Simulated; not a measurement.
**LiBi: single points about a listed cell**

A set of self-consistent runs on LiBi under further strains and shifts, distortions that keep the symmetry, other functionals, to map its energy surface near the listed cell.

Program: an electronic-structure code. Level of theory: DFT PBEsol, scalar-relativistic, plane waves, PAW. These are calculated values, not measurements.

1 further run of the same task is left out (it didn't finish).

## Step 1: The system as given

Symmetry: P4/mmm, No. 123, tetragonal system. Conventional cell: a = 3.321 Å, b = 3.321 Å, c = 4.320 Å, α = 90.00°, β = 90.00°, γ = 90.00°. Li (site symmetry 4/mmm) has 8 Bi at 3.19 Å and 4 Li at 3.32 Å as nearest neighbours. Bi (site symmetry 4/mmm) has 8 Li at 3.19 Å and 4 Bi at 3.32 Å as nearest neighbours.

As a file:

```cif
data_structure
_symmetry_space_group_name_H-M 'P4/mmm'
_symmetry_Int_Tables_number 123
_cell_length_a 3.3206
_cell_length_b 3.3206
_cell_length_c 4.3198
_cell_angle_alpha 90.000
_cell_angle_beta 90.000
_cell_angle_gamma 90.000
_cell_volume 47.63
loop_
_atom_site_label
_atom_site_type_symbol
_atom_site_symmetry_multiplicity
_atom_site_Wyckoff_symbol
_atom_site_fract_x
_atom_site_fract_y
_atom_site_fract_z
_atom_site_occupancy
Li1 Li 1 d 0.50000 0.50000 0.50000 1
Bi1 Bi 1 a 0.00000 0.00000 0.00000 1
```

The structure comes from the Materials Project (structure only).

## Step 2: A distortion that keeps the symmetry

What differs from the listed cell: strain xx, yy, zz, yz, xz, xy = +2.6, +2.6, -3.4, +0.0, +0.0, +0.0 %.

The input, input.yaml:

```yaml
crystal:
  lattice:
    - [3.4054311053, 0.0, 0.0]
    - [0.0, 3.4054311053, 0.0]
    - [0.0, 0.0, 4.1709714579]
  atoms:
    - { symbol: Li, position: [0.5, 0.5, 0.5] }
    - { symbol: Bi, position: [0.0, 0.0, 0.0] }
basis:
  ecutwfc: 420
kpoints:
  mp_grid: { grid: [12, 12, 10] }
hamiltonian:
  xc: pbesol
scf:
  occupations: { method: gaussian, width: 0.1 }
output:
  forces: true
  stress: true
  eigenvalues: true
  populations: true
```

Run with:

```sh
> dft run input.yaml --threads 1 --pin off --max-ram 1331MiB --backend cpu --events-out ev --progress --plain --runs-dir out
```

Standard output (excerpt; [...] marks lines left out):

```text
Warning: RAYON_NUM_THREADS=1 ignored (pool sized by the plan → 1); use --threads N
[...]
Pseudopotentials: kind: paw
Pseudopotential: Li, paw, valence charge 3, recommended cutoff 420 eV (normal), Li.paw
Pseudopotential: Bi, paw, valence charge 15, recommended cutoff 420 eV (normal), Bi.paw
Functional definition: PBEsol
[...]
Crystal: 2 atoms, lattice volume = 48.371 Å³
Basis set: ecut = 420 eV, 945 PW (Γ), exchange–correlation on 48×48×60 points (8 copies of the dense FFT grid, shifted against one another)
Bands: 13, of which v1, the nominal top of the filled ones, is band 9 counted from 1 (8 counted from 0)
Symmetry: 16 space group operations
Space group: P4/mmm (ITA 123), of the structure as read, at distance tolerance 3.6e-5 Å
k-points: 168 of 1440
[...]
SCF iter   1: F=—  HF=-12445.793772 eV  |F-HF|=—  |Δ(HF+E_count)|=         —  Δρ=2.55e-3  dr2=4.01e-3  ethr=1.77e-3  ⟨swp⟩=4.7  Hψ=10874  notcnv=0
[...]
SCF iter   6: F=-12445.791226 eV  HF=-12445.791226 eV  |F-HF|=7.51e-10  |Δ(HF+E_count)|=   5.14e-8  Δρ=2.72e-6  dr2=2.47e-9  ethr=5.56e-10  ⟨swp⟩=6.9  Hψ=10514  notcnv=0
[...]
SCF converged after 6 iterations
Free energy (F): -12445.791226 eV
[...]
E sigma→0 (E₀):  -12445.789022 eV
Entropy (-TS):   -0.004407 eV (-2.204 meV/atom)
Fermi energy:    7.957036 eV
[...]
--- Forces (eV/Å), atoms counted from 1 ---
  atom   1  Li     0.00000000     0.00000000     0.00000000
  atom   2  Bi    -0.00000000     0.00000000     0.00000000
[...]
--- Stress (GPa, compression-positive) ---
       -2.189529       0.000000       0.000000
        0.000000      -2.189529       0.000000
        0.000000       0.000000      -1.274035
  P = ⅓ Tr σ = -1.8844 GPa (-18.844 kbar)
--- Band table (eV; the first three rows and the last of 168) ---
  k-point 0: bands = ["-38.2542", "-14.7599", "-14.6095", "-14.5585", "-14.5374", "-14.5374", "-4.2664", "6.6340", "9.9752", "10.2038", "10.2038", "13.9908", "14.5639"]
[...]
--- Löwdin populations: 2 sites ---
  site symbol       q [e]
     0     Li      2.3778
     1     Bi     15.5174
  spilling = 0.005824 (of n_electrons = 18.000000)
```

Run time: 16 s. Hardware: 1 thread of an x86-64 CPU, shared host; peak memory 0.39 GiB.

By site:

```
atom  Löwdin electrons
 Li1              2.38
 Bi2             15.52
```

## Step 3: Changing settings: occupations.method cold, occupations.width 0.025

input.yaml: that of step 2 with these lines changed.

```diff
@@ -15,7 +15,6 @@
 scf:
-  occupations: { method: gaussian, width: 0.1 }
+  occupations: { method: cold, width: 0.025 }
 output:
   forces: true
+  eigenvalues: true
   stress: true
-  eigenvalues: true
-  populations: true
```

Run with:

```sh
> dft run input.yaml --threads 1 --pin off --max-ram 1331MiB --backend cpu --events-out ev --progress --plain --runs-dir out
```

Standard output (excerpt; [...] marks lines left out):

```text
Warning: RAYON_NUM_THREADS=1 ignored (pool sized by the plan → 1); use --threads N
[...]
[... 4 set-up lines as earlier in the session ...]
[...]
Crystal: 2 atoms, lattice volume = 48.371 Å³
Basis set: ecut = 420 eV, 945 PW (Γ), exchange–correlation on 48×48×60 points (8 copies of the dense FFT grid, shifted against one another)
Bands: 13, of which v1, the nominal top of the filled ones, is band 9 counted from 1 (8 counted from 0)
[... 2 set-up lines as earlier in the session ...]
k-points: 168 of 1440
[...]
SCF iter   1: F=—  HF=-12445.791648 eV  |F-HF|=—  |Δ(HF+E_count)|=         —  Δρ=2.61e-3  dr2=4.25e-3  ethr=1.77e-3  ⟨swp⟩=5.5  Hψ=11335  notcnv=0
[...]
SCF converged after 6 iterations
Stability not checked: this state was not tested for a lower state beside it, because cold or Methfessel-Paxton smearing, or corrected tetrahedra, fill the levels in a way that the test cannot read (fill_not_monotonic; see scf.lower_state_search)
Free energy (F): -12445.788884 eV
[...]
E sigma→0 (E₀):  -12445.788817 eV
Entropy (-TS):   -0.000202 eV (-0.101 meV/atom)
Fermi energy:    7.972701 eV
[...]
--- Forces (eV/Å), atoms counted from 1 ---
  atom   1  Li     0.00000000     0.00000000     0.00000000
  atom   2  Bi    -0.00000000    -0.00000000     0.00000000
[...]
--- Stress (GPa, compression-positive) ---
       -2.119898       0.000000       0.000000
        0.000000      -2.119898       0.000000
        0.000000       0.000000      -1.396863
  P = ⅓ Tr σ = -1.8789 GPa (-18.789 kbar)
--- Band table (eV; the first three rows and the last of 168) ---
  k-point 0: bands = ["-38.2555", "-14.7564", "-14.6095", "-14.5550", "-14.5366", "-14.5366", "-4.2650", "6.6333", "9.9730", "10.2054", "10.2054", "13.9926", "14.5652"]
[...]
```

Wall time 12 s (1 thread of an x86-64 CPU, shared host); peak memory 0.4 GiB.

```
    run     ending        energy change  pressure (GPa)  gap (eV)  force (eV/Å)  cycles  time
 step 2  converged                    0            -1.9      0.00          0.00       6  16 s
variant  converged  +0.1 meV/atom (σ→0)            -1.9      0.00          0.00       6  12 s
```

Changing the smearing leaves the energy as it was (+0.1 meV/atom).

## Step 4: Functional and cell changed: LDA

Against the listed cell: strain xx, yy, zz, yz, xz, xy = +2.8, +2.8, +4.3, +0.0, +0.0, +0.0 %.

The input, input.yaml:

```yaml
crystal:
  lattice:
    - [3.4143634924, 0.0, 0.0]
    - [0.0, 3.4143634924, 0.0]
    - [0.0, 0.0, 4.5065758]
  atoms:
    - { symbol: Li, position: [0.5, 0.5, 0.5] }
    - { symbol: Bi, position: [0.0, 0.0, 0.0] }
basis:
  ecutwfc: 420
kpoints:
  mp_grid: { grid: [12, 12, 10] }
hamiltonian:
  xc: lda
scf:
  occupations: { method: gaussian, width: 0.1 }
output:
  forces: true
  stress: true
  eigenvalues: true
```

Run with:

```sh
> dft run input.yaml --threads 1 --pin off --max-ram 1331MiB --backend cpu --events-out ev --progress --plain --runs-dir out
```

Standard output (excerpt; [...] marks lines left out):

```text
Warning: RAYON_NUM_THREADS=1 ignored (pool sized by the plan → 1); use --threads N
[...]
[... 3 set-up lines as earlier in the session ...]
Functional definition: SPW92
[...]
Crystal: 2 atoms, lattice volume = 52.537 Å³
Basis set: ecut = 420 eV, 1027 PW (Γ)
Bands: 13, of which v1, the nominal top of the filled ones, is band 9 counted from 1 (8 counted from 0)
[... 1 set-up line as earlier in the session ...]
Space group: P4/mmm (ITA 123), of the structure as read, at distance tolerance 3.7e-5 Å
k-points: 168 of 1440
[...]
SCF iter   1: F=—  HF=-12288.232275 eV  |F-HF|=—  |Δ(HF+E_count)|=         —  Δρ=4.36e-3  dr2=8.38e-3  ethr=1.77e-3  ⟨swp⟩=4.5  Hψ=10696  notcnv=0
[...]
SCF iter   6: F=-12288.226070 eV  HF=-12288.226070 eV  |F-HF|=3.44e-10  |Δ(HF+E_count)|=   9.42e-8  Δρ=1.09e-6  dr2=4.41e-10  ethr=5.56e-10  ⟨swp⟩=6.8  Hψ=10587  notcnv=0
[...]
SCF converged after 6 iterations
Free energy (F): -12288.226070 eV
[...]
E sigma→0 (E₀):  -12288.224003 eV
Entropy (-TS):   -0.004134 eV (-2.067 meV/atom)
Fermi energy:    6.882738 eV
[...]
--- Forces (eV/Å), atoms counted from 1 ---
  atom   1  Li     0.00000000    -0.00000000     0.00000000
  atom   2  Bi     0.00000000     0.00000000     0.00000000
[...]
--- Stress (GPa, compression-positive) ---
       -5.104134       0.000000       0.000000
        0.000000      -5.104134       0.000000
        0.000000       0.000000      -4.231846
  P = ⅓ Tr σ = -4.8134 GPa (-48.134 kbar)
--- Band table (eV; the first three rows and the last of 168) ---
  k-point 0: bands = ["-39.1411", "-15.7337", "-15.5595", "-15.5350", "-15.4988", "-15.4988", "-5.1405", "5.1057", "8.1612", "9.4089", "9.4089", "13.1845", "13.8682"]
[...]
```

Wall time 13 s (1 thread of an x86-64 CPU, shared host); peak memory 0.41 GiB.

## Step 5: A change within the space group

What differs from the listed cell: strain xx, yy, zz, yz, xz, xy = -0.2, -0.2, -6.2, +0.0, +0.0, +0.0 %.

input.yaml: that of step 4 with these lines changed.

```diff
@@ -2,5 +2,5 @@
   lattice:
-    - [3.4143634924, 0.0, 0.0]
-    - [0.0, 3.4143634924, 0.0]
-    - [0.0, 0.0, 4.5065758]
+    - [3.313915644, 0.0, 0.0]
+    - [0.0, 3.313915644, 0.0]
+    - [0.0, 0.0, 4.0519180962]
   atoms:
@@ -13,3 +13,3 @@
 hamiltonian:
-  xc: lda
+  xc: pbesol
 scf:
```

Run with:

```sh
> dft run input.yaml --threads 1 --pin off --max-ram 1331MiB --backend cpu --events-out ev --progress --plain --runs-dir out
```

Standard output (excerpt; [...] marks lines left out):

```text
Warning: RAYON_NUM_THREADS=1 ignored (pool sized by the plan → 1); use --threads N
[...]
[... 4 set-up lines as earlier in the session ...]
[...]
Crystal: 2 atoms, lattice volume = 44.498 Å³
Basis set: ecut = 420 eV, 861 PW (Γ), exchange–correlation on 48×48×60 points (8 copies of the dense FFT grid, shifted against one another)
Bands: 13, of which v1, the nominal top of the filled ones, is band 9 counted from 1 (8 counted from 0)
[... 1 set-up line as earlier in the session ...]
Space group: P4/mmm (ITA 123), of the structure as read, at distance tolerance 3.5e-5 Å
k-points: 168 of 1440
[...]
SCF iter   1: F=—  HF=-12445.803923 eV  |F-HF|=—  |Δ(HF+E_count)|=         —  Δρ=3.16e-3  dr2=6.16e-3  ethr=1.77e-3  ⟨swp⟩=4.8  Hψ=10728  notcnv=0
[...]
SCF iter   6: F=-12445.800466 eV  HF=-12445.800466 eV  |F-HF|=4.77e-10  |Δ(HF+E_count)|=   7.50e-8  Δρ=1.29e-6  dr2=9.24e-10  ethr=5.56e-10  ⟨swp⟩=6.9  Hψ=10455  notcnv=0
[...]
SCF converged after 6 iterations
Free energy (F): -12445.800466 eV
[...]
E sigma→0 (E₀):  -12445.798400 eV
Entropy (-TS):   -0.004131 eV (-2.066 meV/atom)
Fermi energy:    9.020016 eV
[...]
--- Forces (eV/Å), atoms counted from 1 ---
  atom   1  Li     0.00000000     0.00000000     0.00000000
  atom   2  Bi    -0.00000000     0.00000000     0.00000000
[...]
--- Stress (GPa, compression-positive) ---
        1.327583       0.000000       0.000000
        0.000000       1.327583       0.000000
        0.000000       0.000000       1.371844
  P = ⅓ Tr σ = 1.3423 GPa (13.423 kbar)
--- Band table (eV; the first three rows and the last of 168) ---
  k-point 0: bands = ["-37.1764", "-13.8296", "-13.6503", "-13.5629", "-13.5464", "-13.5464", "-3.6600", "7.5366", "11.2558", "11.3924", "11.3924", "15.4062", "15.7946"]
[...]
```

It took 11 s on 1 thread of an x86-64 CPU, shared host; peak memory 0.39 GiB.

## Step 6: Changing settings: scf.algorithm direct_min, preconditioner local_kerker

input.yaml: that of step 5 with these lines changed.

```diff
@@ -16,5 +16,7 @@
   occupations: { method: gaussian, width: 0.1 }
+  algorithm: direct_min
+  mixing: { preconditioner: local_kerker }
 output:
   forces: true
+  eigenvalues: true
   stress: true
-  eigenvalues: true
```

Run with:

```sh
> dft run input.yaml --threads 1 --pin off --max-ram 1331MiB --backend cpu --events-out ev --progress --plain --runs-dir out
```

Standard output (excerpt; [...] marks lines left out):

```text
Warning: RAYON_NUM_THREADS=1 ignored (pool sized by the plan → 1); use --threads N
[...]
[... 4 set-up lines as earlier in the session ...]
[...]
Crystal: 2 atoms, lattice volume = 44.498 Å³
Basis set: ecut = 420 eV, 861 PW (Γ), exchange–correlation on 48×48×60 points (8 copies of the dense FFT grid, shifted against one another)
Bands: 13, of which v1, the nominal top of the filled ones, is band 9 counted from 1 (8 counted from 0)
[... 2 set-up lines as earlier in the session ...]
k-points: 168 of 1440
[...]
SCF iter   1: F=—  HF=-12445.802727 eV  |F-HF|=—  |Δ(HF+E_count)|=         —  Δρ=3.22e-3  dr2=6.18e-3  ethr=1.77e-3  ⟨swp⟩=11.8  Hψ=11349  notcnv=0
[...]
SCF converged after 5 iterations
Stability not checked: this state was not tested for a lower state beside it, because a direct minimisation reached the state, and no test of it is asked (direct_minimisation; see scf.lower_state_search)
Free energy (F): -12445.800466 eV
[...]
E sigma→0 (E₀):  -12445.798400 eV
Entropy (-TS):   -0.004131 eV (-2.066 meV/atom)
Fermi energy:    9.020012 eV
[...]
--- Forces (eV/Å), atoms counted from 1 ---
  atom   1  Li     0.00000000     0.00000000     0.00000000
  atom   2  Bi    -0.00000000     0.00000000     0.00000000
[...]
--- Stress (GPa, compression-positive) ---
        1.327501       0.000000       0.000000
        0.000000       1.327501       0.000000
        0.000000       0.000000       1.371978
  P = ⅓ Tr σ = 1.3423 GPa (13.423 kbar)
--- Band table (eV; the first three rows and the last of 168) ---
  k-point 0: bands = ["-37.1762", "-13.8296", "-13.6503", "-13.5629", "-13.5465", "-13.5465", "-3.6600", "7.5366", "11.2558", "11.3924", "11.3924", "15.4062", "15.7946"]
[...]
```

It took 30 s on 1 thread of an x86-64 CPU, shared host; peak memory 0.49 GiB.

```
    run     ending  energy change  pressure (GPa)  gap (eV)  force (eV/Å)  cycles  time
 step 5  converged              0             1.3      0.00          0.00       6  11 s
variant  converged   0.0 meV/atom             1.3      0.00          0.00       5  30 s
```

The changed solver and mixing doesn't alter the result here (within 0.5 meV/atom). Cost: 5 SCF cycles against 6, 30 s against 11 s.

## Step 7: A distortion of lower symmetry

What differs from the listed cell: strain xx, yy, zz, yz, xz, xy = +1.9, +1.2, +1.0, +0.0, +1.0, +0.0 %; atoms moved by 0.10 Å root mean square, at most 0.10 Å.

The input, input.yaml:

```yaml
crystal:
  lattice:
    - [3.3823530046, 0.0, 0.0332059003]
    - [0.0, 3.3614000815, 0.0]
    - [0.0431978816, 0.0, 4.3614309179]
  atoms:
    - { symbol: Li, position: [0.5266494615, 0.5, 0.510781646] }
    - { symbol: Bi, position: [-0.0266494615, 0.0, -0.010781646] }
basis:
  ecutwfc: 420
kpoints:
  mp_grid: { grid: [12, 12, 8] }
hamiltonian:
  xc: pbesol
scf:
  occupations: { method: gaussian, width: 0.1 }
output:
  forces: true
  stress: true
  eigenvalues: true
  populations: true
```

Run with:

```sh
> dft run input.yaml --threads 1 --pin off --max-ram 1331MiB --backend cpu --events-out ev --progress --plain --runs-dir out
```

Standard output (excerpt; [...] marks lines left out):

```text
Warning: RAYON_NUM_THREADS=1 ignored (pool sized by the plan → 1); use --threads N
[...]
[... 4 set-up lines as earlier in the session ...]
[...]
Crystal: 2 atoms, lattice volume = 49.582 Å³
Basis set: ecut = 420 eV, 987 PW (Γ), exchange–correlation on 48×48×60 points (8 copies of the dense FFT grid, shifted against one another)
Bands: 13, of which v1, the nominal top of the filled ones, is band 9 counted from 1 (8 counted from 0)
Symmetry: 2 space group operations
Space group: Pm (ITA 6), of the structure as read, at distance tolerance 3.7e-5 Å
k-points: 350 of 1152 (time reversal used)
[...]
SCF converged after 6 iterations
Free energy (F): -12445.774259 eV
[...]
E sigma→0 (E₀):  -12445.772622 eV
Entropy (-TS):   -0.003274 eV (-1.637 meV/atom)
Fermi energy:    7.675795 eV
[...]
--- Forces (eV/Å), atoms counted from 1 ---
  atom   1  Li    -0.10202810     0.00000000    -0.11459961
  atom   2  Bi     0.10202147     0.00000000     0.11449297
[...]
--- Stress (GPa, compression-positive) ---
       -2.494425       0.000000       0.032621
        0.000000      -2.370443       0.000000
        0.032621       0.000000      -1.708859
  P = ⅓ Tr σ = -2.1912 GPa (-21.912 kbar)
--- Band table (eV; the first three rows and the last of 350) ---
  k-point 0: bands = ["-38.5860", "-15.0497", "-14.8653", "-14.8257", "-14.7925", "-14.7922", "-4.5333", "5.9362", "9.1850", "10.2034", "10.3104", "13.9317", "14.5632"]
[...]
--- Löwdin populations: 2 sites ---
  site symbol       q [e]
     0     Li      2.3793
     1     Bi     15.5147
  spilling = 0.005893 (of n_electrons = 18.000000)
```

Run time: 56 s. Hardware: 1 thread of an x86-64 CPU, shared host; peak memory 0.54 GiB.

Per atom:

```
atom  Löwdin electrons
 Li1              2.38
 Bi2             15.51
```

Sizes of the forces (eV/Å): Li1 0.15, Bi2 0.15.

## Step 8: Functional and cell changed: PBE

The change: strain xx, yy, zz, yz, xz, xy = -0.3, -0.3, +2.7, +0.0, +0.0, +0.0 %.

The input, input.yaml:

```yaml
crystal:
  lattice:
    - [3.3107610835, 0.0, 0.0]
    - [0.0, 3.3107610835, 0.0]
    - [0.0, 0.0, 4.4365952318]
  atoms:
    - { symbol: Li, position: [0.5, 0.5, 0.5] }
    - { symbol: Bi, position: [0.0, 0.0, 0.0] }
basis:
  ecutwfc: 420
kpoints:
  mp_grid: { grid: [12, 12, 10] }
hamiltonian:
  xc: pbe
scf:
  occupations: { method: gaussian, width: 0.1 }
output:
  forces: true
  stress: true
  eigenvalues: true
  populations: true
```

Run with:

```sh
> dft run input.yaml --threads 1 --pin off --max-ram 1331MiB --backend cpu --events-out ev --progress --plain --runs-dir out
```

Standard output (excerpt; [...] marks lines left out):

```text
Warning: RAYON_NUM_THREADS=1 ignored (pool sized by the plan → 1); use --threads N
[...]
[... 3 set-up lines as earlier in the session ...]
Functional definition: PBE
[...]
Crystal: 2 atoms, lattice volume = 48.630 Å³
Basis set: ecut = 420 eV, 959 PW (Γ), exchange–correlation on 48×48×60 points (8 copies of the dense FFT grid, shifted against one another)
Bands: 13, of which v1, the nominal top of the filled ones, is band 9 counted from 1 (8 counted from 0)
[... 2 set-up lines as earlier in the session ...]
k-points: 168 of 1440
[...]
SCF iter   1: F=—  HF=-12601.989106 eV  |F-HF|=—  |Δ(HF+E_count)|=         —  Δρ=2.50e-3  dr2=4.02e-3  ethr=1.77e-3  ⟨swp⟩=4.7  Hψ=10881  notcnv=0
[...]
SCF converged after 7 iterations
Free energy (F): -12601.987554 eV
[...]
E sigma→0 (E₀):  -12601.985843 eV
Entropy (-TS):   -0.003423 eV (-1.712 meV/atom)
Fermi energy:    8.123754 eV
[...]
--- Forces (eV/Å), atoms counted from 1 ---
  atom   1  Li     0.00000000     0.00000000     0.00000000
  atom   2  Bi     0.00000000     0.00000000     0.00000000
[...]
--- Stress (GPa, compression-positive) ---
        0.680668       0.000000       0.000000
        0.000000       0.680668       0.000000
        0.000000       0.000000      -0.966624
  P = ⅓ Tr σ = 0.1316 GPa (1.316 kbar)
--- Band table (eV; the first three rows and the last of 168) ---
  k-point 0: bands = ["-38.9313", "-14.7801", "-14.5661", "-14.5128", "-14.4769", "-14.4769", "-4.3061", "5.9810", "9.2965", "10.9293", "10.9293", "14.7895", "15.2661"]
[...]
--- Löwdin populations: 2 sites ---
  site symbol       q [e]
     0     Li      2.3786
     1     Bi     15.5106
  spilling = 0.006160 (of n_electrons = 18.000000)
```

It took 17 s on 1 thread of an x86-64 CPU, shared host; peak memory 0.39 GiB.

By site:

```
atom  Löwdin electrons
 Li1              2.38
 Bi2             15.51
```

## Step 9: Results

```
step                                  case  energy (meV/atom)  pressure (GPa)  largest force (eV/Å)  gap on the mesh (eV)
   2  a distortion that keeps the symmetry               +0.0            -1.9                  0.00                  0.00
   4      functional and cell changed: LDA                n/a            -4.8                  0.00                  0.00
   5       a change within the space group               -4.7             1.3                  0.00                  0.00
   7        a distortion of lower symmetry              +8.2*            -2.2                  0.15                  0.00
   8      functional and cell changed: PBE                n/a             0.1                  0.00                  0.00
```

Energies are counted from step 2, with the smearing taken to zero; a star marks another k mesh, which can shift energies by itself, so starred rows don't rank against the others. Other atoms or functionals have another zero of energy (n/a). A gap of 0.00 means none on the mesh at this level.

What this shows: Among the distorted cells of the listed formula and level the largest force, 0.15 eV/Å, comes in step 7, shared by 2 atoms. The distorted cells of the listed formula and level show no gap on the mesh. Spin-orbit coupling is left out for Bi.
